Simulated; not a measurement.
**Ga2O3: field gradients as cell or settings change**

More tests of how the quadrupolar parameters of Ga2O3 respond to changes of cell, atoms or settings. The cell is an entry of the Crystallography Open Database (COD). Planned: ions relaxed at fixed cell; a check of ecutwfc with symmetry with dispersion; functional r2SCAN at the relaxed positions; z stretched by -3 %, ions relaxed.

Computed with an electronic-structure code (DFT, PBE, plane-wave PAW, default files, scalar-relativistic, frozen cores, as far as a step names no other, unless a step's input says otherwise).

## Step 1: The starting structure

The structure is monoclinic, space group C2/m (No. 12). The conventional cell has a = 12.214 Å, b = 3.037 Å, c = 5.798 Å, α = 90.00°, β = 103.83°, γ = 90.00°. Ga (site symmetry m) has 4 O at 1.83 to 1.86 Å as nearest neighbours. Ga (site symmetry m) is surrounded by 6 O at 1.94 to 2.07 Å. Around O (site symmetry m) lie 3 Ga at 1.83 to 1.94 Å. O (site symmetry m) is surrounded by 4 Ga at 1.86 to 2.07 Å.

As a file:

```cif
data_structure
_symmetry_space_group_name_H-M 'C2/m'
_symmetry_Int_Tables_number 12
_cell_length_a 12.2140
_cell_length_b 3.0371
_cell_length_c 5.7981
_cell_angle_alpha 90.000
_cell_angle_beta 103.830
_cell_angle_gamma 90.000
_cell_volume 208.85
loop_
_atom_site_label
_atom_site_type_symbol
_atom_site_symmetry_multiplicity
_atom_site_Wyckoff_symbol
_atom_site_fract_x
_atom_site_fract_y
_atom_site_fract_z
_atom_site_occupancy
Ga1 Ga 4 i 0.09050 0.00000 0.79460 1
Ga2 Ga 4 i 0.15866 0.50000 0.31402 1
O1 O 4 i 0.16450 0.00000 0.10980 1
O2 O 4 i 0.17330 0.00000 0.56320 1
O3 O 4 i 0.49590 0.00000 0.25660 1
```

The earlier run gave: gap on the mesh 2.43 eV, largest force 0.219 eV/Å, pressure 9.6 GPa.

Like atoms gathered into sites:

```tsv
site	atoms	first shell	V_zz (10²¹ V/m²)	η	C_Q (MHz)
Ga1	1, 2	4 O at 1.83–1.86 Å; also 3 O at 3.28–3.29 Å	3.61	0.67	9.35 (⁷¹Ga)
Ga3	3, 4	6 O at 1.94–2.07 Å	2.64	0.13	6.84 (⁷¹Ga)
O5	5, 6	3 Ga at 1.83–1.94 Å; also 3 Ga at 3.28–3.29 Å	-8.74	0.41	5.41 (¹⁷O)
O7	7, 8	4 Ga at 1.86–2.07 Å	4.11	0.09	-2.54 (¹⁷O)
O9	9, 10	3 Ga at 1.83–1.94 Å	-11.34	0.04	7.01 (¹⁷O)
```

C_Q = eQV_zz/h, which is 24.18 MHz for Q = 1 b and V_zz = 10²¹ V/m²; η = (V_xx − V_yy)/V_zz. Nuclear quadrupole moments: year-2017 set (Pyykkö).

## Step 2: Ions relaxed at fixed cell

input.yaml reads:

```yaml
crystal:
  lattice:
    - [6.107, -1.51855, 0.0]
    - [6.107, 1.51855, 0.0]
    - [-1.3859888959, 0.0, 5.630008738]
  atoms:
    - { symbol: Ga, position: [0.0905, 0.0905, 0.7946] }
    - { symbol: Ga, position: [0.9095, 0.9095, 0.2054] }
    - { symbol: Ga, position: [0.65866, 0.65866, 0.31402] }
    - { symbol: Ga, position: [0.34134, 0.34134, 0.68598] }
    - { symbol: O, position: [0.1645, 0.1645, 0.1098] }
    - { symbol: O, position: [0.8355, 0.8355, 0.8902] }
    - { symbol: O, position: [0.1733, 0.1733, 0.5632] }
    - { symbol: O, position: [0.8267, 0.8267, 0.4368] }
    - { symbol: O, position: [0.4959, 0.4959, 0.2566] }
    - { symbol: O, position: [0.5041, 0.5041, 0.7434] }
kpoints:
  mp_grid: { grid: [10, 10, 6] }
scf:
  occupations: { method: fermi_dirac, width: 0.02 }
hamiltonian:
  xc: pbe
  pseudopotentials: { kind: paw, frozen_core: stored }
output:
  forces: true
  stress: true
  populations: true
  efg: { quadrupole_moments_barn: { Ga: 0.107, O: -0.02558 } }
  write_density: true
  write_potential: true
  elf: true
  volumetric_format: npy
relax:
  f_tol: 0.02
  max_steps: 60
```

Started as:

```console
> dft run input.yaml --threads 4 --pin off --max-ram 8192MiB --backend cpu --events-out ev --progress --plain --runs-dir out
```

Log:

```text
Warning: output.stress: scf.convergence.dr2_threshold = 1e-7 eV (the SCF's general default) is looser than the 1e-9 eV advised for a printed stress (1e-10 eV for each atom of the cell: 10). What an SCF threshold leaves in a stress goes as its square root, and in the free energy as the threshold itself, and one threshold admits the most on a small cell: of the crystals measured, under no hybrid functional and no lock of the moments, on runs that ended without the residual-converged pass, on stresses that held no estimate of that error, the worst erred by over 100 MPa in a component at 1e-7 eV an atom and by under 5 at 1e-10. Every solve of this run answers to scf.convergence.dr2_threshold, and the tensor of one is reported: a single SCF on the reported geometry and on this run's grids (its basis.xc_grid and basis.ecutrho_ratio typed), with scf.convergence.dr2_threshold at 1e-9 eV or tighter, prints it and tightens no other solve. Else set scf.convergence.dr2_threshold to 1e-9 eV or tighter. The threshold is an SCF's pass mark: one that does not reach it within its budget of iterations ends unconverged, or closes short of it on a stop that the run arms, and scf.convergence.dr2_threshold's page says what that costs each kind of run
Warning: RAYON_NUM_THREADS=4 ignored (pool sized by the plan → 4); use --threads N
basis.fft_grid_basis auto: the FFT boxes are laid along the combinations [[1, -1, 0], [0, 1, 0], [0, 0, 1]] of the cell's own vectors, 3.037, 6.293 and 5.798 Å long. The dense box has 24×45×40 points. Along the cell's own vectors, as sized, it would have 45×45×40, 1.88 times as many. Of the 4 symmetry operations that the crystal satisfies within crystal.symmetry.tolerance (time reversal apart; of a slab, those that keep its plane) the dense box along the cell's own vectors carries 4, and the one as laid loses 2 of those. basis.fft_grid_basis: typed keeps the cell's own vectors: state it where this run's energies or levels are differenced outside the engine with another run's, or held beside a run that keeps those vectors. Those combinations have planes normal to reciprocal vector 3, as the cell's own vectors have. Each planar average written beside output.write_density, output.write_potential has a row for each plane of the box: 40. The volumetric files lie along those combinations, not along the cell's own vectors: a cube or XSF file states them, and fields.json those of NumPy files.
Engine: dft, x86_64-unknown-linux-gnu
Pseudopotentials: kind: paw
Pseudopotential: Ga, paw, valence charge 13, recommended cutoff 420 eV (normal), Ga.paw
Pseudopotential: O, paw, valence charge 6, recommended cutoff 420 eV (normal), O.paw
Functional definition: PBE
  parameter kappa = 0.804
  parameter beta = 0.06672455060314922
  exchange = pbe_x(kappa = kappa, mu = beta*pi^2/3)
  correlation = pbe_c(beta = beta)
Crystal: 10 atoms, lattice volume = 104.423 Å³
Basis set: ecut = 420 eV, 2037 PW (Γ), FFT grids on a1−a2, a2, a3, exchange–correlation on 48×90×80 points (8 copies of the dense FFT grid, shifted against one another)
Bands: 54, of which v1, the nominal top of the filled ones, is band 44 counted from 1 (43 counted from 0)
Symmetry: 4 space group operations
Space group: C2/m (ITA 12), of the structure as read, at distance tolerance 4.7e-5 Å
k-points: 172 of 600
Non-local potential: Ga, projectors of the file, l = 0: 2, l = 1: 2, l = 2: 3, l = 3: 1
Non-local potential: O, projectors of the file, l = 0: 2, l = 1: 2, l = 2: 1
PAW form: soft (Blöchl's): semilocal exchange-correlation on the pseudo side does not see the compensation charge
PAW one-centre angular grid: Ga, 590 points (default); XC on 64 Gauss nodes
PAW one-centre angular grid: O, 110 points (default); XC on 64 Gauss nodes
Initial density: superposition of atomic densities (neutral atoms: chi_scale 0, normalization atom), corrected by the library's trained network
Initial wavefunctions: pseudopotential atomic-orbital guess
Functional: x = pbe(κ = 0.804, μ = 0.2195149727645171), c = pbe(β = 0.06672455060314922)
SCF iter   1: F=—  HF=-18539.970976 eV  |F-HF|=—  |Δ(HF+E_count)|=         —  Δρ=1.11e-3  dr2=4.19e-4  ethr=1.77e-3  ⟨swp⟩=6.1  Hψ=34145  notcnv=0  defer=19
preconditioner: auto → Resta (q_TF=auto, 2.652 Å⁻¹)  ε∞=4.7  [insulator: Δε(μ)=2.431 eV  Ē_g=17.835 eV  σ=0.020 eV  W_gap=1.00  n_scr=34 (ndim 8)  ℏωp=34.1 eV  f_vac=0.014  D(μ)=0.00/eV (n_scr^D=0)  ε∞_Penn≈4.7]
SCF iter   2: F=—  HF=-18539.972076 eV  |F-HF|=—  |Δ(HF+E_count)|=   1.10e-3  Δρ=5.91e-4  dr2=1.34e-4  ethr=4.77e-7  ⟨swp⟩=2.7  Hψ=19671  notcnv=0  defer=466
SCF iter   3: F=—  HF=-18539.972520 eV  |F-HF|=—  |Δ(HF+E_count)|=   4.44e-4  Δρ=2.15e-4  dr2=3.36e-5  ethr=1.53e-7  ⟨swp⟩=2.0  Hψ=16193  notcnv=0  defer=466
iter 4 did not close the SCF: its close was put off for the readings that it lacked (scf_convergence_deferred on its scf_iter line)
SCF iter   4: F=-18539.972516 eV  HF=-18539.972514 eV  |F-HF|=2.28e-6  |Δ(HF+E_count)|=   5.87e-6  Δρ=6.36e-5  dr2=3.75e-6  ethr=3.81e-8  ⟨swp⟩=2.0  Hψ=15149  notcnv=0  defer=466
iter 5 did not close the SCF: its close was put off for the readings that it lacked (scf_convergence_deferred on its scf_iter line)
SCF iter   5: F=-18539.972517 eV  HF=-18539.972517 eV  |F-HF|=1.45e-7  |Δ(HF+E_count)|=   2.77e-6  Δρ=2.93e-5  dr2=8.50e-7  ethr=4.27e-9  ⟨swp⟩=2.1  Hψ=15980  notcnv=0  defer=466
SCF iter   6: F=-18539.972517 eV  HF=-18539.972517 eV  |F-HF|=9.15e-9  |Δ(HF+E_count)|=   3.79e-7  Δρ=1.39e-5  dr2=1.62e-7  ethr=9.66e-10  ⟨swp⟩=6.1  Hψ=61815  notcnv=0
SCF 1 converged in 6 iterations: F = -18539.972517 eV  dr2 = 1.62e-7
relax step   1: F+E_penalty+E_count = -18539.97251696 eV  Δ(F+E_penalty+E_count) = +0.000e0 eV  max|allowed force component| = 2.047e-1 eV/Å  Δτ_max = 0.0000 Å  (6 SCF iters, dr2 threshold 1.00e-5 eV, accepted)
[... 11 lines left out ...]
relax step   2: F+E_penalty+E_count = -18539.98364528 eV  Δ(F+E_penalty+E_count) = -1.113e-2 eV  max|allowed force component| = 1.120e-1 eV/Å  Δτ_max = 0.0309 Å  (6 SCF iters, dr2 threshold 2.62e-6 eV, accepted)
[... 9 lines left out ...]
relax step   3: F+E_penalty+E_count = -18539.98716359 eV  Δ(F+E_penalty+E_count) = -3.518e-3 eV  max|allowed force component| = 4.042e-2 eV/Å  Δτ_max = 0.0256 Å  (6 SCF iters, dr2 threshold 7.84e-7 eV, accepted)
[... 7 lines left out ...]
relax step   4: F+E_penalty+E_count = -18539.98748759 eV  Δ(F+E_penalty+E_count) = -3.240e-4 eV  max|allowed force component| = 1.922e-2 eV/Å  Δτ_max = 0.0033 Å  (5 SCF iters, accepted)
NSCF: frozen V_eff on 172 k-points
the band table was solved once a step of the walk had ended and its energy, with any forces and stress, was formed, with the checks that follow a solve (40358 applications of the Hamiltonian). They found nothing against the state; the energy, forces and stress were not computed again (output.eigenvalues in the input reference)
SCF converged after 5 iterations
Free energy (F): -18539.987488 eV
Harris-Foulkes:  -18539.987488 eV  (|F-HF|=1.12e-8)
Internal energy: -18539.987488 eV  (E = F + TS)
E sigma→0 (E₀):  -18539.987488 eV
Fermi energy:    9.454729 eV
--- Per-component energies (eV) ---
  E_band       = -88.808633
  E_kinetic    = 1521.893074
  E_local      = -9052.972773  (includes V_loc(G=0)·N_el)
  E_nonlocal   = 2021.447951
  E_hartree    = 4067.628681
  E_xc         = -713.182194
  E_vxc        = -791.168034  (∫ρ·V_xc dr)
  E_paw        = -8942.460077  (= ΣΔE_a)
  E_vpaw       = -1923.280626  (= ΣTr[D̂ρ^β])
  E_aug_tail   = 0.014389  (compensation charges beyond the density's cutoff)
  E_ewald      = -7442.356538
  E_smearing   = -0.000000  (= −TS)
  E_closure    = -0.000000  (closes the sum)
  Σ components = -18539.987488   (vs F -18539.987488, Δ=0.00e0)
--- Forces (eV/Å), atoms counted from 1 ---
  atom   1  Ga    -0.00131272     0.00000000    -0.00113361
  atom   2  Ga     0.00131272    -0.00000000     0.00113361
  atom   3  Ga    -0.01921707    -0.00000000     0.01372758
  atom   4  Ga     0.01921707     0.00000000    -0.01372758
  atom   5  O      0.00085642    -0.00000000     0.00973795
  atom   6  O     -0.00085642     0.00000000    -0.00973795
  atom   7  O      0.00891480     0.00000000    -0.01749939
  atom   8  O     -0.00891480    -0.00000000     0.01749939
  atom   9  O     -0.00164191     0.00000000     0.00251724
  atom  10  O      0.00164191    -0.00000000    -0.00251724
  max |Σ_I F_I| component: 3.69e-18 eV/Å
--- Stress (GPa, compression-positive) ---
        8.070893       0.000000       0.199301
        0.000000       8.642269      -0.000000
        0.199297      -0.000000       8.442423
  P = ⅓ Tr σ = 8.3852 GPa (83.852 kbar)
--- PAW observables at the nuclei: V_zz in 10²¹ V/m², potentials from the cell's mean, atoms counted from 1 ---
  atom   1  Ga V_zz =    +3.245908   η = 0.9772   by run symmetry: allowed   C_q = +8.3980 MHz
            electrostatic potential = -4133.559959 V   contact ρ = none
  atom   2  Ga V_zz =    +3.245908   η = 0.9772   by run symmetry: allowed   C_q = +8.3980 MHz
            electrostatic potential = -4133.559959 V   contact ρ = none
  atom   3  Ga V_zz =    +2.484195   η = 0.1104   by run symmetry: allowed   C_q = +6.4272 MHz
            electrostatic potential = -4133.581700 V   contact ρ = none
  atom   4  Ga V_zz =    +2.484195   η = 0.1104   by run symmetry: allowed   C_q = +6.4272 MHz
            electrostatic potential = -4133.581700 V   contact ρ = none
  atom   5  O  V_zz =    -8.440747   η = 0.4262   by run symmetry: allowed   C_q = +5.2208 MHz
            electrostatic potential = -625.509114 V   contact ρ = none
  atom   6  O  V_zz =    -8.440747   η = 0.4262   by run symmetry: allowed   C_q = +5.2208 MHz
            electrostatic potential = -625.509114 V   contact ρ = none
  atom   7  O  V_zz =    +4.220276   η = 0.0327   by run symmetry: allowed   C_q = -2.6103 MHz
            electrostatic potential = -625.129381 V   contact ρ = none
  atom   8  O  V_zz =    +4.220276   η = 0.0327   by run symmetry: allowed   C_q = -2.6103 MHz
            electrostatic potential = -625.129381 V   contact ρ = none
  atom   9  O  V_zz =   -11.386711   η = 0.0598   by run symmetry: allowed   C_q = +7.0429 MHz
            electrostatic potential = -625.263437 V   contact ρ = none
  atom  10  O  V_zz =   -11.386711   η = 0.0598   by run symmetry: allowed   C_q = +7.0429 MHz
            electrostatic potential = -625.263437 V   contact ρ = none
--- Band table (eV; the first three rows and the last of 172) ---
  k-point 0: bands = ["-10.6871", "-9.5023", "-9.4900", "-9.3736", "-8.9134", "-8.9106", "-4.7208", "-4.6818", "-4.6766", "-4.6338", "-4.4989", "-4.4951", "-4.4862", "-4.4789", "-4.4271", "-4.2989", "-4.2963", "-4.2902", "-4.2501", "-4.2431", "-4.2245", "-4.2180", "-4.1603", "-4.0745", "-3.9202", "-3.8957", "1.2319", "2.2865", "3.4404", "4.0867", "4.7135", "5.6238", "5.6656", "6.0203", "6.2599", "6.3794", "6.5320", "6.7178", "7.3026", "7.5570", "7.5647", "7.7378", "7.9515", "8.2116", "10.6202", "13.9151", "14.9700", "14.9870", "16.0348", "16.9896", "17.6284", "17.7666", "19.4786", "20.5970"]
[... 3 lines left out ...]
--- Relaxed structure (4 steps of the walk, 4 accepted, 0 SCFs on fresh bases) ---
  F+E_penalty+E_count = -18539.98748759 eV   max|allowed force component| = 1.922e-2 eV/Å
  atoms:
    - { symbol: Ga, position: [0.09118343018707867, 0.09118343018707867, 0.7953106211987272] }
    - { symbol: Ga, position: [0.9088165698129212, 0.9088165698129212, 0.20468937880127275] }
    - { symbol: Ga, position: [0.6595089011069034, 0.6595089011069034, 0.3127353835315495] }
    - { symbol: Ga, position: [0.34049109889309664, 0.34049109889309664, 0.6872646164684504] }
    - { symbol: O, position: [0.1689536917851193, 0.1689536917851193, 0.10843361132837755] }
    - { symbol: O, position: [0.8310463082148808, 0.8310463082148808, 0.8915663886716225] }
    - { symbol: O, position: [0.17220268513623127, 0.17220268513623127, 0.5603134498835887] }
    - { symbol: O, position: [0.8277973148637686, 0.8277973148637686, 0.4396865501164114] }
    - { symbol: O, position: [0.4967068029056963, 0.4967068029056963, 0.2537035305847137] }
    - { symbol: O, position: [0.5032931970943036, 0.5032931970943036, 0.7462964694152862] }
--- Löwdin populations: 10 sites ---
  site symbol       q [e]
     0     Ga     11.9518
     1     Ga     11.9518
     2     Ga     11.9759
     3     Ga     11.9759
     4      O      6.6549
     5      O      6.6549
     6      O      6.6320
     7      O      6.6320
     8      O      6.6502
     9      O      6.6502
  spilling = 0.003073 (of n_electrons = 88.000000)
```

Run time: 40 s. Hardware: 4 threads of Intel Xeon 6975P-C (Granite Rapids), shared host; peak memory 1.1 GiB.

The steps of the relaxation:

| step | energy change (eV) | largest force component (eV/Å) |
| --- | --- | --- |
| 1 | 0.0000 | 0.205 |
| 2 | -0.0111 | 0.112 |
| 3 | -0.0146 | 0.040 |
| 4 | -0.0150 | 0.019 |

Largest displacement: 0.057 Å (atom 5 and its like, O); mean 0.024 Å.

At the end: gap on the mesh 2.38 eV, largest force 0.024 eV/Å, pressure 8.4 GPa.

Beside the values of step 1 (V_zz in 10²¹ V/m²):

| site | atoms | V_zz, step 1 | V_zz, step 2 | η, step 1 | η, step 2 |
| --- | --- | --- | --- | --- | --- |
| Ga1 | 1, 2 | 3.61 | 3.25 | 0.67 | 0.98 |
| Ga3 | 3, 4 | 2.64 | 2.48 | 0.13 | 0.11 |
| O5 | 5, 6 | -8.74 | -8.44 | 0.41 | 0.43 |
| O7 | 7, 8 | 4.11 | 4.22 | 0.09 | 0.03 |
| O9 | 9, 10 | -11.34 | -11.39 | 0.04 | 0.06 |

The printed gradients, by site:

| site | atoms | first shell | V_zz (10²¹ V/m²) | η | C_Q (MHz) |
| --- | --- | --- | --- | --- | --- |
| Ga1 | 1, 2 | 4 O at 1.84–1.87 Å; also 2 O at 3.23 Å | 3.25 | 0.98 | 8.40 (⁷¹Ga) |
| Ga3 | 3, 4 | 6 O at 1.94–2.07 Å | 2.48 | 0.11 | 6.43 (⁷¹Ga) |
| O5 | 5, 6 | 3 Ga at 1.84–1.95 Å; also 2 Ga at 3.23 Å | -8.44 | 0.43 | 5.22 (¹⁷O) |
| O7 | 7, 8 | 4 Ga at 1.87–2.07 Å | 4.22 | 0.03 | -2.61 (¹⁷O) |
| O9 | 9, 10 | 3 Ga at 1.84–1.94 Å | -11.39 | 0.06 | 7.04 (¹⁷O) |

Direction of the V_zz axis (Cartesian unit vector):

| site | atom | x | y | z |
| --- | --- | --- | --- | --- |
| Ga3 | 3 | -0.25 | 0.00 | 0.97 |
| O5 | 5 | 1.00 | 0.00 | -0.06 |
| O7 | 7 | -0.65 | 0.00 | 0.76 |
| O9 | 9 | -0.22 | 0.00 | 0.98 |

The sizes of the gradients above 0.15 moved by 3 % in the median, 10 % at the site that moves most (small gradients counted from 0.15; Ga1, 3.61 to 3.25). With rigid cores the core electrons don't respond to the crystal's field.

Axes a, b and c in the maps are those of this run's conventional cell (a, b, c = 12.214, 3.037, 5.798 Å).

Density in a lattice plane of the grid's cell (edges 12.21 and 5.80 Å, at 0.000 of the third edge), which holds Ga and O.

Ten even steps from '0' (0.03 e/Å³) to '9' (43.01 e/Å³):
```
000000000000000000001000
009200000000100000000000
000000009200100000000000
000010000000000000000000
000010000000000000001000
000000000000000000001000
000000000000100290000000
000000000000100000000290
000010000000000000000000
000000000000000000000000
```
Columns run along the first of these edges and rows up along the second, over one cell in 24 and 10 even steps from the bottom left corner. Atoms in the plane (fractional): Ga at (0.09, 0.80), Ga at (0.91, 0.20), Ga at (0.66, 0.31), Ga at (0.34, 0.69), O at (0.17, 0.11), O at (0.83, 0.89), O at (0.17, 0.56), O at (0.83, 0.44), O at (0.50, 0.25), O at (0.50, 0.75).

ELF in the same plane.

Ten even steps from ' ' (0.02) to '@' (0.85):
```
  ......::..          --%%%%--      ##@@--@@**  
......  ....  ......::@@##%%**..    ##@@@@%%..  
....  ::##%%--..    --@@**@@==        ::..      
  ..::@@**@@++..  ..::%%@@++          ..++**..  
    ++@@##@@--....              ....--@@##@@++  
    ..**++..          ++@@%%::..  ..++@@**@@::..
..      ..::        ==@@**@@--    ..--%%##::  ..
..  ..%%@@@@##    ..**%%##@@::......  ....  ....
    **@@--@@##      --%%%%--          ..::......
    ==%%@@%%..                      ..%%@@%%==  
```
Columns run along the first of these edges and rows up along the second, over one cell in 24 and 10 even steps from the bottom left corner. Atoms in the plane (fractional): Ga at (0.09, 0.80), Ga at (0.91, 0.20), Ga at (0.66, 0.31), Ga at (0.34, 0.69), O at (0.17, 0.11), O at (0.83, 0.89), O at (0.17, 0.56), O at (0.83, 0.44), O at (0.50, 0.25), O at (0.50, 0.75).

Both are smooth fields of the valence electrons: close to the nuclei they are not physical.

Outside the cores ELF peaks at 0.87 beside O, off the lines to its neighbours, 0.7 Å from O; 0.85 in the shell around O, 0.6 Å from O; 0.85 on the O–Ga line, 0.7 Å from O.

(Part 1 of 4 ends here.)
